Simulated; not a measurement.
# SnO2: symmetry broken, then relaxed, part 3 of 4

The task, for SnO2: relax the cell and disturb the structure and relax it again.

DFT r2SCAN, scalar-relativistic, plane waves, PAW. The steps go on from the part before.

## Step 4: Full relaxation

File input.yaml:

```yaml
crystal:
  lattice:
    - [-5.325123648, 5.325123648, 1.5947813795]
    - [5.325123648, -5.325123648, 1.5947813795]
    - [5.325123648, 5.325123648, -1.5947813795]
  atoms:
    - { symbol: Sn, position: [0.3492365436, 0.1658491564, 0.5150857] }
    - { symbol: Sn, position: [0.8341508436, 0.3492365436, 0.1833873872] }
    - { symbol: Sn, position: [0.1658491564, 0.6507634564, 0.8166126128] }
    - { symbol: Sn, position: [0.6507634564, 0.8341508436, 0.4849143] }
    - { symbol: O, position: [0.1599849536, 0.4587877018, 0.6187726554] }
    - { symbol: O, position: [0.5412122982, 0.1599849536, 0.7011972517] }
    - { symbol: O, position: [0.4587877018, 0.8400150464, 0.2988027483] }
    - { symbol: O, position: [0.8400150464, 0.5412122982, 0.3812273446] }
    - { symbol: O, position: [0.843466949, 0.7904510172, 0.6339179662] }
    - { symbol: O, position: [0.2095489828, 0.843466949, 0.0530159318] }
    - { symbol: O, position: [0.156533051, 0.2095489828, 0.3660820338] }
    - { symbol: O, position: [0.7904510172, 0.156533051, 0.9469840682] }
basis:
  ecutwfc: 500
kpoints:
  mp_grid: { grid: [8, 8, 8] }
hamiltonian:
  xc: r2scan
scf:
  occupations: { method: gaussian, width: 0.02 }
output:
  forces: true
  stress: true
  eigenvalues: true
relax:
  adjacent_minimum: "off"
  f_tol: 0.005
  max_steps: 80
  cell: { stress_tol: 0.05 }
```

Launch:

```bash
> dft run input.yaml --threads 2 --pin off --max-ram 5120MiB --backend cpu --events-out ev --progress --plain --runs-dir out
```

Standard output:

```text
Warning: RAYON_NUM_THREADS=2 ignored (pool sized by the plan → 2); use --threads N
basis.fft_grid_basis auto: the FFT boxes are laid along the combinations [[1, 1, 0], [0, 1, 0], [0, 0, 1]] of the cell's own vectors, 3.190, 7.698 and 7.698 Å long. The dense box has 24×60×60 points. Along the cell's own vectors, as sized, it would have 60×60×60, 2.50 times as many. Of the 8 symmetry operations that the crystal satisfies within crystal.symmetry.tolerance (time reversal apart; of a slab, those that keep its plane) the dense box along the cell's own vectors carries 8, and the one as laid loses 6 of those. basis.fft_grid_basis: typed keeps the cell's own vectors: state it where this run's energies or levels are differenced outside the engine with another run's, or held beside a run that keeps those vectors.
Engine: dft, x86_64-unknown-linux-gnu
Pseudopotentials: kind: paw
Pseudopotential: Sn, paw, valence charge 14, recommended cutoff 500 eV (meta_gga), Sn.paw
Pseudopotential: O, paw, valence charge 6, recommended cutoff 500 eV (meta_gga), O.paw
Functional definition: r2SCAN
  parameter k0 = 0.174
  parameter k1 = 0.065
  parameter a1 = 4.9479
  exchange = r2scan_x(k0 = k0, k1 = k1, a1 = a1)
  correlation = r2scan_c
Crystal: 12 atoms, lattice volume = 180.892 Å³
Basis set: ecut = 500 eV, 4565 PW (Γ), FFT grids on a1+a2, a2, a3, exchange–correlation on 96×240×240 points (64 copies of the dense FFT grid, shifted against one another)
Bands: 64, of which v1, the nominal top of the filled ones, is band 52 counted from 1 (51 counted from 0)
Symmetry: 8 space group operations
Space group: I4/m (ITA 87), of the structure as read, at distance tolerance 5.7e-5 Å
k-points: 78 of 512
Non-local potential: Sn, projectors of the file, l = 0: 2, l = 1: 2, l = 2: 2, l = 3: 2
Non-local potential: O, projectors of the file, l = 0: 2, l = 1: 2, l = 2: 1
PAW form: soft (Blöchl's): semilocal exchange-correlation on the pseudo side does not see the compensation charge
PAW frozen core: Sn, regenerated for the run's functional (the file was generated under x = pbe(κ = 0.804, μ = 0.2195149727645171), c = pbe(β = 0.06672455060314922))
PAW frozen core: O, regenerated for the run's functional (the file was generated under x = pbe(κ = 0.804, μ = 0.2195149727645171), c = pbe(β = 0.06672455060314922))
PAW one-centre angular grid: Sn, 590 points (default); XC on 249 of its mesh's 2787 points in the sphere
PAW one-centre angular grid: O, 302 points (default); XC on 160 Gauss nodes
Initial density: superposition of atomic densities (neutral atoms: chi_scale 0, normalization atom), corrected by the library's trained network
Initial wavefunctions: pseudopotential atomic-orbital guess
Functional: x = r2scan, c = r2scan; τ floored in thin density (d = 2e-4 eV/Å³)
SCF iter   1: F=—  HF=-28703.355411 eV  |F-HF|=—  |Δ(HF+E_count)|=         —  Δρ=9.08e-3  dr2=1.09e-1  dr2_τ=5.20e-1  ethr=1.77e-3  ⟨swp⟩=7.4  Hψ=23194  notcnv=0  defer=101
preconditioner: auto → Resta (q_TF=auto, 2.488 Å⁻¹)  ε∞=2.9  [insulator: Δε(μ)=2.677 eV  Ē_g=20.437 eV  σ=0.020 eV  W_gap=1.00  n_scr=48 (ndim 8)  ℏωp=28.2 eV  f_vac=0.217  D(μ)=0.00/eV (n_scr^D=0)  ε∞_Penn≈2.9  vacuum switching on, ρ_ref=3.0e-2 e/Å³]
SCF iter   2: F=—  HF=-28703.570616 eV  |F-HF|=—  |Δ(HF+E_count)|=   2.15e-1  Δρ=5.35e-3  dr2=2.90e-2  dr2_τ=1.85e-3  ethr=1.05e-4  ⟨swp⟩=3.0  Hψ=9184  notcnv=0  defer=535
SCF iter   3: F=—  HF=-28703.570306 eV  |F-HF|=—  |Δ(HF+E_count)|=   3.10e-4  Δρ=6.28e-4  dr2=4.82e-4  dr2_τ=1.49e-4  ethr=2.79e-5  ⟨swp⟩=3.1  Hψ=6789  notcnv=0  defer=535
SCF iter   4: F=—  HF=-28703.570489 eV  |F-HF|=—  |Δ(HF+E_count)|=   1.83e-4  Δρ=1.96e-4  dr2=4.39e-5  dr2_τ=6.23e-6  ethr=4.64e-7  ⟨swp⟩=2.9  Hψ=9820  notcnv=0  defer=535
SCF iter   5: F=—  HF=-28703.570483 eV  |F-HF|=—  |Δ(HF+E_count)|=   6.13e-6  Δρ=1.45e-4  dr2=3.14e-5  dr2_τ=4.02e-6  ethr=4.23e-8  ⟨swp⟩=2.2  Hψ=7640  notcnv=0  defer=535
SCF iter   6: F=—  HF=-28703.570477 eV  |F-HF|=—  |Δ(HF+E_count)|=   6.00e-6  Δρ=2.62e-5  dr2=1.19e-6  dr2_τ=9.09e-8  ethr=3.02e-8  ⟨swp⟩=2.0  Hψ=6352  notcnv=0  defer=535
SCF iter   7: F=—  HF=-28703.570477 eV  |F-HF|=—  |Δ(HF+E_count)|=   2.90e-8  Δρ=1.70e-5  dr2=5.41e-7  dr2_τ=3.53e-8  ethr=1.14e-9  ⟨swp⟩=3.5  Hψ=10647  notcnv=0  defer=535
SCF iter   8: F=-28703.570477 eV  HF=-28703.570477 eV  |F-HF|=4.24e-8  |Δ(HF+E_count)|=   1.07e-7  Δρ=6.02e-6  dr2=6.81e-8  dr2_τ=1.04e-9  ethr=9.62e-11  ⟨swp⟩=14.8  Hψ=28809  notcnv=0
SCF 1 converged in 8 iterations: F = -28703.570477 eV  dr2 = 6.81e-8
relax step   1: F+E_penalty+E_count = -28703.57047674 eV  Δ(F+E_penalty+E_count) = +0.000e0 eV  max|allowed force component| = 4.509e-2 eV/Å  Δτ_max = 0.0000 Å  P = +0.089 GPa  Ω = 180.892 Å³  (8 SCF iters, dr2 threshold 1.00e-7 eV, accepted)
Crystal: 12 atoms, lattice volume = 181.205 Å³
Basis set: ecut = 500 eV, 4581 PW (Γ), FFT grids on a1+a2, a2, a3, exchange–correlation on 96×240×240 points (64 copies of the dense FFT grid, shifted against one another)
Initial density: handed on by an earlier stage of this run
Initial wavefunctions: those handed on with the density
iter 1 solved again at ethr=1.80e-7 eV; its pass at ethr=3.10e-3 eV (dr2=1.88e-4 eV) is discarded
SCF iter   1: F=—  HF=-28703.569978 eV  |F-HF|=—  |Δ(HF+E_count)|=         —  Δρ=5.37e-4  dr2=1.97e-4  dr2_τ=3.86e-3  ethr=1.80e-7  ⟨swp⟩=3.9  Hψ=20167  notcnv=0  defer=12
preconditioner: auto → Resta (q_TF=auto, 2.487 Å⁻¹)  ε∞=2.9  [insulator: Δε(μ)=2.613 eV  Ē_g=20.365 eV  σ=0.020 eV  W_gap=1.00  n_scr=48 (ndim 8)  ℏωp=28.1 eV  f_vac=0.218  D(μ)=0.00/eV (n_scr^D=0)  ε∞_Penn≈2.9  vacuum switching on, ρ_ref=3.0e-2 e/Å³]
SCF iter   2: F=—  HF=-28703.570679 eV  |F-HF|=—  |Δ(HF+E_count)|=   7.01e-4  Δρ=2.63e-4  dr2=5.14e-5  dr2_τ=4.45e-6  ethr=1.80e-7  ⟨swp⟩=2.1  Hψ=9995  notcnv=0
SCF iter   3: F=—  HF=-28703.570651 eV  |F-HF|=—  |Δ(HF+E_count)|=   2.80e-5  Δρ=9.79e-5  dr2=7.55e-6  dr2_τ=1.70e-6  ethr=4.94e-8  ⟨swp⟩=2.0  Hψ=6866  notcnv=0
SCF iter   4: F=—  HF=-28703.570653 eV  |F-HF|=—  |Δ(HF+E_count)|=   1.06e-6  Δρ=2.14e-5  dr2=5.35e-7  dr2_τ=1.25e-7  ethr=7.26e-9  ⟨swp⟩=2.9  Hψ=10329  notcnv=0
SCF iter   5: F=-28703.570653 eV  HF=-28703.570653 eV  |F-HF|=1.61e-8  |Δ(HF+E_count)|=   1.91e-7  Δρ=7.11e-6  dr2=6.58e-8  dr2_τ=8.77e-9  ethr=1.22e-10  ⟨swp⟩=12.2  Hψ=26694  notcnv=0
SCF 2 converged in 5 iterations: F = -28703.570653 eV  dr2 = 6.58e-8
relax step   2: F+E_penalty+E_count = -28703.57065273 eV  Δ(F+E_penalty+E_count) = -1.760e-4 eV  max|allowed force component| = 2.764e-2 eV/Å  Δτ_max = 0.0035 Å  P = -0.021 GPa  Ω = 181.205 Å³  energy of the carried Pulay correction = -1.223e-4 eV  (5 SCF iters, dr2 threshold 1.27e-7 eV, accepted)
Crystal: 12 atoms, lattice volume = 181.135 Å³
iter 1 solved again at ethr=6.38e-8 eV; its pass at ethr=3.10e-3 eV (dr2=6.64e-5 eV) is discarded
SCF iter   1: F=—  HF=-28703.570787 eV  |F-HF|=—  |Δ(HF+E_count)|=         —  Δρ=2.63e-4  dr2=6.54e-5  dr2_τ=5.34e-4  ethr=6.38e-8  ⟨swp⟩=3.5  Hψ=20542  notcnv=0  defer=2
preconditioner: auto → Resta (q_TF=auto, 2.487 Å⁻¹)  ε∞=2.9  [insulator: Δε(μ)=2.615 eV  Ē_g=20.372 eV  σ=0.020 eV  W_gap=1.00  n_scr=48 (ndim 8)  ℏωp=28.1 eV  f_vac=0.217  D(μ)=0.00/eV (n_scr^D=0)  ε∞_Penn≈2.9]
SCF iter   2: F=—  HF=-28703.570867 eV  |F-HF|=—  |Δ(HF+E_count)|=   8.02e-5  Δρ=1.27e-4  dr2=1.31e-5  dr2_τ=1.45e-6  ethr=6.29e-8  ⟨swp⟩=2.0  Hψ=9916  notcnv=0
SCF iter   3: F=—  HF=-28703.570838 eV  |F-HF|=—  |Δ(HF+E_count)|=   2.93e-5  Δρ=5.00e-5  dr2=2.80e-6  dr2_τ=3.20e-7  ethr=1.26e-8  ⟨swp⟩=3.0  Hψ=9048  notcnv=0
SCF iter   4: F=—  HF=-28703.570838 eV  |F-HF|=—  |Δ(HF+E_count)|=   3.27e-7  Δρ=1.53e-5  dr2=3.60e-7  dr2_τ=4.60e-8  ethr=2.70e-9  ⟨swp⟩=2.8  Hψ=8492  notcnv=0
SCF iter   5: F=-28703.570838 eV  HF=-28703.570838 eV  |F-HF|=2.80e-8  |Δ(HF+E_count)|=   8.27e-8  Δρ=3.39e-6  dr2=3.13e-8  dr2_τ=1.92e-9  ethr=4.59e-11  ⟨swp⟩=9.0  Hψ=26901  notcnv=0
SCF 3 converged in 5 iterations: F = -28703.570838 eV  dr2 = 3.13e-8
relax step   3: F+E_penalty+E_count = -28703.57083804 eV  Δ(F+E_penalty+E_count) = -1.853e-4 eV  max|allowed force component| = 1.530e-2 eV/Å  Δτ_max = 0.0014 Å  P = -0.011 GPa  Ω = 181.135 Å³  energy of the carried Pulay correction = -9.500e-5 eV  (5 SCF iters, dr2 threshold 4.78e-8 eV, accepted)
Crystal: 12 atoms, lattice volume = 181.105 Å³
iter 1 solved again at ethr=1.34e-7 eV; its pass at ethr=3.10e-3 eV (dr2=1.40e-4 eV) is discarded
SCF iter   1: F=—  HF=-28703.570875 eV  |F-HF|=—  |Δ(HF+E_count)|=         —  Δρ=3.69e-4  dr2=1.33e-4  dr2_τ=3.89e-4  ethr=1.34e-7  ⟨swp⟩=2.1  Hψ=17111  notcnv=0
preconditioner: auto → Resta (q_TF=auto, 2.487 Å⁻¹)  ε∞=2.9  [insulator: Δε(μ)=2.616 eV  Ē_g=20.372 eV  σ=0.020 eV  W_gap=1.00  n_scr=48 (ndim 8)  ℏωp=28.1 eV  f_vac=0.217  D(μ)=0.00/eV (n_scr^D=0)  ε∞_Penn≈2.9]
SCF iter   2: F=—  HF=-28703.570939 eV  |F-HF|=—  |Δ(HF+E_count)|=   6.40e-5  Δρ=1.45e-4  dr2=1.65e-5  dr2_τ=1.23e-6  ethr=1.27e-7  ⟨swp⟩=2.0  Hψ=8017  notcnv=0
SCF iter   3: F=—  HF=-28703.570936 eV  |F-HF|=—  |Δ(HF+E_count)|=   3.19e-6  Δρ=4.70e-5  dr2=2.31e-6  dr2_τ=2.46e-7  ethr=1.59e-8  ⟨swp⟩=2.4  Hψ=8710  notcnv=0
SCF iter   4: F=—  HF=-28703.570912 eV  |F-HF|=—  |Δ(HF+E_count)|=   2.43e-5  Δρ=2.34e-5  dr2=8.82e-7  dr2_τ=1.28e-7  ethr=2.22e-9  ⟨swp⟩=2.0  Hψ=8701  notcnv=0
SCF iter   5: F=—  HF=-28703.570912 eV  |F-HF|=—  |Δ(HF+E_count)|=   6.83e-8  Δρ=4.65e-6  dr2=5.69e-8  dr2_τ=2.13e-9  ethr=8.48e-10  ⟨swp⟩=2.1  Hψ=6572  notcnv=0
SCF iter   6: F=-28703.570912 eV  HF=-28703.570912 eV  |F-HF|=2.71e-9  |Δ(HF+E_count)|=   1.81e-8  Δρ=1.00e-6  dr2=1.90e-9  dr2_τ=8.99e-11  ethr=1.41e-11  ⟨swp⟩=11.3  Hψ=26427  notcnv=0
SCF 4 converged in 6 iterations: F = -28703.570912 eV  dr2 = 1.90e-9
relax step   4: F+E_penalty+E_count = -28703.57091158 eV  Δ(F+E_penalty+E_count) = -7.355e-5 eV  max|allowed force component| = 3.663e-3 eV/Å  Δτ_max = 0.0020 Å  P = -0.000 GPa  Ω = 181.105 Å³  energy of the carried Pulay correction = -8.346e-5 eV  (6 SCF iters, dr2 threshold 1.46e-8 eV, accepted)
Initial wavefunctions: pseudopotential atomic-orbital guess (no wavefunctions were taken with the density)
iter 1 solved again at ethr=1.60e-7 eV; its pass at ethr=3.10e-3 eV (dr2=1.66e-4 eV) is discarded
SCF iter   1: F=—  HF=-28703.570664 eV  |F-HF|=—  |Δ(HF+E_count)|=         —  Δρ=3.87e-5  dr2=7.65e-8  dr2_τ=5.34e-9  ethr=1.60e-7  ⟨swp⟩=4.8  Hψ=38323  notcnv=0
eigensolver tolerance schedule: the retry pair's looser diagonalisation over-reported the residual by 2167.79 of it (diagonalisation noise at 0.13 of the residual, at the tolerance the schedule requests for it); recorded, not acted on — ethr = c·dr2/N_el stays at c = 1.0e-1
preconditioner: auto → Resta (q_TF=auto, 2.487 Å⁻¹)  ε∞=2.9  [insulator: Δε(μ)=2.616 eV  Ē_g=20.374 eV  σ=0.020 eV  W_gap=1.00  n_scr=48 (ndim 8)  ℏωp=28.1 eV  f_vac=0.217  D(μ)=0.00/eV (n_scr^D=0)  ε∞_Penn≈2.9]
SCF iter   2: F=—  HF=-28703.570980 eV  |F-HF|=—  |Δ(HF+E_count)|=   3.17e-4  Δρ=1.95e-5  dr2=1.65e-8  dr2_τ=3.74e-7  ethr=7.36e-11  ⟨swp⟩=4.8  Hψ=15471  notcnv=0
SCF iter   3: F=—  HF=-28703.570990 eV  |F-HF|=—  |Δ(HF+E_count)|=   9.91e-6  Δρ=6.97e-6  dr2=2.71e-9  dr2_τ=4.73e-8  ethr=1.59e-11  ⟨swp⟩=3.9  Hψ=11628  notcnv=0
SCF iter   4: F=—  HF=-28703.570990 eV  |F-HF|=—  |Δ(HF+E_count)|=   5.46e-7  Δρ=9.34e-7  dr2=2.51e-10  dr2_τ=7.68e-10  ethr=2.60e-12  ⟨swp⟩=3.4  Hψ=9396  notcnv=0
SCF iter   5: F=-28703.570990 eV  HF=-28703.570990 eV  |F-HF|=3.78e-10  |Δ(HF+E_count)|=   8.71e-9  Δρ=1.40e-7  dr2=5.01e-11  dr2_τ=5.63e-12  ethr=1.00e-12  ⟨swp⟩=9.5  Hψ=24017  notcnv=0
SCF 5 converged in 5 iterations: F = -28703.570990 eV  dr2 = 5.01e-11
relax step   5: F+E_penalty+E_count = -28703.57098976 eV  Δ(F+E_penalty+E_count) = -7.818e-5 eV  max|allowed force component| = 3.642e-3 eV/Å  Δτ_max = 0.0000 Å  P = -0.001 GPa  Ω = 181.105 Å³  stress off target by 2.48e-3 GPa  SCF on the basis re-selected at this cell (its energy is not comparable with the rows above)  (5 SCF iters)
basis re-selected at this cell: Δ(F+E_penalty+E_count) = -7.818e-5 eV, ΔP = -0.000 GPa vs the last step (what re-selecting the basis moved, of the pressure what is left beyond the Pulay correction that the steps carried, after the strain that the cell walked since its last selection, with what the two solves' SCF thresholds leave and, on support functions, any second-order correction that the steps lacked; it is no measure of the basis error at this ecutwfc). This SCF's stress stands 2.48e-3 GPa from its target on what of the cell is left free (relax.cell.stress_tol is 5.00e-2 GPa) and its largest allowed force component is 3.64e-3 eV/Å (relax.f_tol is 5.00e-3 eV/Å): within both
SCF converged after 5 iterations
Free energy (F): -28703.570990 eV
Harris-Foulkes:  -28703.570990 eV  (|F-HF|=3.78e-10)
Internal energy: -28703.570990 eV  (E = F + TS)
E sigma→0 (E₀):  -28703.570990 eV
Fermi energy:    6.356307 eV
--- Per-component energies (eV) ---
  E_band       = -684.856503
  E_kinetic    = 2168.609326
  E_local      = -10417.571686  (includes V_loc(G=0)·N_el)
  E_nonlocal   = 261.866189
  E_hartree    = 5149.520079
  E_xc         = -2071.881262
  E_vxc        = -1246.819282  (∫ρ·V_xc dr)
  E_paw        = -17968.887822  (= ΣΔE_a)
  E_vpaw       = -1829.695761  (= ΣTr[D̂ρ^β])
  E_aug_tail   = 0.008221  (compensation charges beyond the density's cutoff)
  E_vtau       = 79.705947  (kinetic-family band-sum trace: ∫τ·v_τ [+ j·A + Jᵃ·Aᵃ] dr)
  E_ewald      = -5827.919786
  E_core_change = 2.685752  (= ΣΔE_core)
  E_smearing   = -0.000000  (= −TS)
  E_closure    = -0.000000  (closes the sum)
  Σ components = -28703.570990   (vs F -28703.570990, Δ=0.00e0)
--- Forces (eV/Å), atoms counted from 1 ---
  atom   1  Sn     0.00364234    -0.00116739     0.00000000
  atom   2  Sn    -0.00116739    -0.00364234    -0.00000000
  atom   3  Sn     0.00116739     0.00364234     0.00000000
  atom   4  Sn    -0.00364234     0.00116739    -0.00000000
  atom   5  O     -0.00223396     0.00138576     0.00000000
  atom   6  O      0.00138576     0.00223396    -0.00000000
  atom   7  O     -0.00138576    -0.00223396     0.00000000
  atom   8  O      0.00223396    -0.00138576    -0.00000000
  atom   9  O     -0.00037087    -0.00307148    -0.00000000
  atom  10  O     -0.00307148     0.00037087     0.00000000
  atom  11  O      0.00037087     0.00307148     0.00000000
  atom  12  O      0.00307148    -0.00037087    -0.00000000
  max |Σ_I F_I| component: 1.57e-18 eV/Å
--- Stress (GPa, compression-positive) ---
        0.000389      -0.000000       0.000000
        0.000000       0.000389      -0.000000
        0.000000      -0.000000      -0.002483
  P = ⅓ Tr σ = -0.0006 GPa (-0.006 kbar)
--- Band table (eV; the first three rows and the last of 78) ---
  k-point 0: bands = ["-16.1508", "-16.1508", "-15.9553", "-15.4429", "-15.2766", "-15.2095", "-15.1760", "-15.1760", "-15.1672", "-15.1672", "-15.1329", "-15.1157", "-15.0644", "-15.0417", "-14.9712", "-14.9712", "-14.9704", "-14.9704", "-14.9102", "-14.8939", "-14.1461", "-13.3333", "-12.9955", "-12.9955", "-12.7128", "-11.6216", "-11.0381", "-11.0381", "-1.2697", "-0.8761", "-0.8761", "0.8555", "1.5763", "2.1691", "2.1691", "2.3682", "2.3992", "2.3992", "2.5285", "3.1977", "3.4856", "3.8124", "3.9126", "4.1874", "4.1874", "4.3088", "4.3088", "4.4349", "4.5983", "4.8272", "4.8404", "4.8404", "7.6642", "10.7953", "10.7953", "11.1814", "12.8136", "12.8136", "13.2283", "13.3253", "14.9217", "16.7173", "16.8184", "16.8184"]
  k-point 1: bands = ["-16.1669", "-16.1516", "-15.9247", "-15.4488", "-15.2769", "-15.2234", "-15.1761", "-15.1760", "-15.1668", "-15.1628", "-15.1322", "-15.1163", "-15.0649", "-15.0468", "-14.9711", "-14.9710", "-14.9706", "-14.9702", "-14.9096", "-14.8945", "-14.1320", "-13.3827", "-12.9866", "-12.9567", "-12.6883", "-11.6957", "-11.0327", "-10.9965", "-1.4372", "-0.8954", "-0.6559", "0.8767", "1.5538", "2.1022", "2.1691", "2.2958", "2.4412", "2.4615", "2.5575", "3.2362", "3.4546", "3.7958", "3.8996", "4.1821", "4.1874", "4.2495", "4.3196", "4.4472", "4.5949", "4.7397", "4.8401", "4.9132", "7.7790", "10.5864", "10.8262", "11.3116", "12.7979", "12.8185", "13.2360", "13.3187", "14.9067", "16.5733", "16.8094", "16.9286"]
  k-point 2: bands = ["-16.1955", "-16.1537", "-15.8547", "-15.4718", "-15.2779", "-15.2502", "-15.1764", "-15.1761", "-15.1655", "-15.1583", "-15.1304", "-15.1181", "-15.0664", "-15.0568", "-14.9710", "-14.9710", "-14.9706", "-14.9697", "-14.9077", "-14.8962", "-14.0923", "-13.4918", "-12.9746", "-12.8514", "-12.6353", "-11.8638", "-11.0193", "-10.9198", "-1.6497", "-0.9404", "-0.2987", "0.9279", "1.4985", "2.0130", "2.0722", "2.1690", "2.5215", "2.6268", "2.6407", "3.2934", "3.3676", "3.7371", "3.8906", "4.1133", "4.1716", "4.1872", "4.3480", "4.4764", "4.5849", "4.6409", "4.8405", "4.9698", "8.0806", "10.2045", "10.9021", "11.4711", "12.7720", "12.8430", "13.1793", "13.3489", "14.8826", "16.4009", "16.7837", "16.9266"]
  k-point 77: bands = ["-16.3359", "-15.8764", "-15.7463", "-15.7463", "-15.2661", "-15.2661", "-15.1876", "-15.1727", "-15.1650", "-15.1645", "-15.1241", "-15.1241", "-15.0663", "-15.0663", "-14.9933", "-14.9839", "-14.9575", "-14.9512", "-14.9019", "-14.9019", "-13.7479", "-13.5632", "-13.5632", "-12.4868", "-12.2587", "-12.2587", "-11.2101", "-10.6778", "-2.1752", "-0.1499", "-0.1499", "0.4181", "1.7261", "1.9743", "1.9743", "2.4635", "2.6309", "2.8977", "2.8977", "2.9860", "3.0770", "3.7308", "3.7308", "3.7601", "4.1574", "4.1735", "4.3205", "4.3205", "4.5516", "4.5516", "4.8731", "5.0484", "9.7210", "9.7210", "9.9162", "11.6478", "12.8202", "12.9659", "13.1581", "13.1581", "15.0267", "15.9394", "16.6940", "16.6940"]
--- Relaxed structure (4 steps of the walk, 4 accepted, 1 SCFs on fresh bases) ---
  F+E_penalty+E_count = -28703.57098976 eV   max|allowed force component| = 3.642e-3 eV/Å   (the final SCF, on the basis selected at the relaxed cell)
  cell:  # Å, volume = 181.1054 Å³
    - [-5.327923618792425, 5.327923618792425, 1.5949807129265006]
    - [5.327923618792425, -5.327923618792425, 1.5949807129265006]
    - [5.327923618792425, 5.327923618792425, -1.5949807129265006]
  atoms:
    - { symbol: Sn, position: [0.34948979817625964, 0.1660302538648334, 0.515520052041093] }
    - { symbol: Sn, position: [0.8339697461351665, 0.3494897981762597, 0.18345954431142622] }
    - { symbol: Sn, position: [0.16603025386483344, 0.6505102018237404, 0.8165404556885737] }
    - { symbol: Sn, position: [0.6505102018237404, 0.8339697461351667, 0.4844799479589069] }
    - { symbol: O, position: [0.15984462587372147, 0.4588531756420352, 0.6186978015157567] }
    - { symbol: O, position: [0.5411468243579649, 0.15984462587372156, 0.7009914502316863] }
    - { symbol: O, position: [0.45885317564203537, 0.8401553741262787, 0.29900854976831365] }
    - { symbol: O, position: [0.8401553741262786, 0.541146824357965, 0.3813021984842434] }
    - { symbol: O, position: [0.8433504795756506, 0.7903245738993925, 0.6336750534750428] }
    - { symbol: O, position: [0.20967542610060774, 0.8433504795756506, 0.05302590567625837] }
    - { symbol: O, position: [0.1566495204243494, 0.20967542610060763, 0.36632494652495695] }
    - { symbol: O, position: [0.7903245738993925, 0.15664952042434943, 0.9469740943237417] }
```

Run time: 2.7 min. Hardware: 2 threads of Intel Xeon Platinum 8488C (Sapphire Rapids), shared host; peak memory 1.4 GiB.

The steps of the relaxation:

```csv
step,energy from step 1 (eV/cell),largest force component (eV/Å),pressure (GPa),volume (Å³)
1,0.0000,0.0451,0.09,180.89
2,-0.0002,0.0276,-0.02,181.20
3,-0.0004,0.0153,-0.01,181.13
4,-0.0004,0.0037,0.00,181.11
5,-0.0005,0.0036,0.00,181.11
```

Step 1 is the start. Step 5 repeats the geometry before it on a plane-wave basis chosen anew for that cell, so its energy need not be comparable with the rows above.

Lengths and angles in the start's conventional setting:

|  | before | after | change |
| --- | --- | --- | --- |
| a (Å) | 10.650 | 10.656 | +0.1 % |
| b (Å) | 10.650 | 10.656 | +0.1 % |
| c (Å) | 3.190 | 3.190 | 0.0 % |
| volume (Å³/atom) | 15.07 | 15.09 | +0.1 % |
| shortest distance (Å) | 2.046 | 2.043 | -0.1 % |
| space group (0.01 Å) | I4/m | I4/m | same |

The run keeps the 8 symmetry operations of the start, so it could not have lowered the symmetry.

(Part 3 of 4 ends here.)
